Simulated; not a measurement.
# Sc4Zn: a trial structure relaxed, part 2 of 4

The task: take a trial cell of Sc4Zn to zero force and stress.

DFT PBE, scalar-relativistic, plane waves, PAW.

### Step 4. Spin check on a coarse mesh

input.yaml reads:

```yaml
crystal:
  lattice:
    - [-3.1707146775, 3.1707146775, 3.1707146775]
    - [3.1707146775, -3.1707146775, 3.1707146775]
    - [3.1707146775, 3.1707146775, -3.1707146775]
  atoms:
    - { symbol: Sc, position: [0.0, 0.0, 0.5], spin: 1.0 }
    - { symbol: Sc, position: [0.0, 0.5, 0.0], spin: 1.0 }
    - { symbol: Sc, position: [0.5, 0.0, 0.0], spin: 1.0 }
    - { symbol: Sc, position: [0.5, 0.5, 0.5], spin: 1.0 }
    - { symbol: Zn, position: [0.0, 0.0, 0.0] }
basis:
  ecutwfc: 420
kpoints:
  mp_grid: { grid: [4, 4, 4] }
hamiltonian:
  xc: pbe
scf:
  occupations: { method: gaussian, width: 0.1 }
  lower_state_search: "off"
output:
  forces: true
  stress: true
  eigenvalues: true
  populations: true
magnetization:
  spin_polarized: true
```

Command:

```console
dft run input.yaml --threads 1 --pin off --max-ram 2048MiB --backend cpu --events-out ev --progress --plain --runs-dir out
```

Log, cut to the lines that bear on the results:

```text
[...]
SCF converged after 17 iterations
Magnetization: 1.7273 μB (28.8637 up, 27.1363 down)
Absolute magnetization: 1.7295 μB (∫|ρ↑−ρ↓|, with the PAW one-centre terms)
Spin contamination: 0.0311 ħ² per cell (⟨S²⟩ above its minimum at these occupations)
[...]
        0.000000       0.231952       0.000000
       -0.000000       0.000000       0.231952
  P = ⅓ Tr σ = 0.2320 GPa (2.320 kbar)
--- Band table (eV; the first three rows and the last of 16) ---
[...]
--- Löwdin populations: 5 sites ---
  site symbol       q [e]    m [muB]
     0     Sc     10.9663     0.4147
     1     Sc     10.9663     0.4147
     2     Sc     10.9663     0.4147
     3     Sc     10.9663     0.4147
     4     Zn     11.1016     0.0032
  spilling = 0.018448 (of n_electrons = 56.000000)
```

Wall time 7.9 s (1 thread of Intel Xeon Platinum 8488C (Sapphire Rapids), shared host); peak memory 0.48 GiB.

Site by site:

```
atom  moment in the atom's sphere (μB)  Löwdin electrons
 Sc1                              0.26             10.97
 Sc2                              0.26             10.97
 Sc3                              0.26             10.97
 Sc4                              0.26             10.97
 Zn5                              0.01             11.10
```

The Löwdin counts miss 1.03 of the 56 electrons, which the atomic orbitals do not span, so they are no charges.

The same cell is solved with trial moments on Sc. The largest site moment that stays is 0.26 μB and the cell's total 1.73 μB. The workflow keeps spin only above 0.25 μB on a site, so spin is kept from here on.

(Part 2 of 4 ends here.)
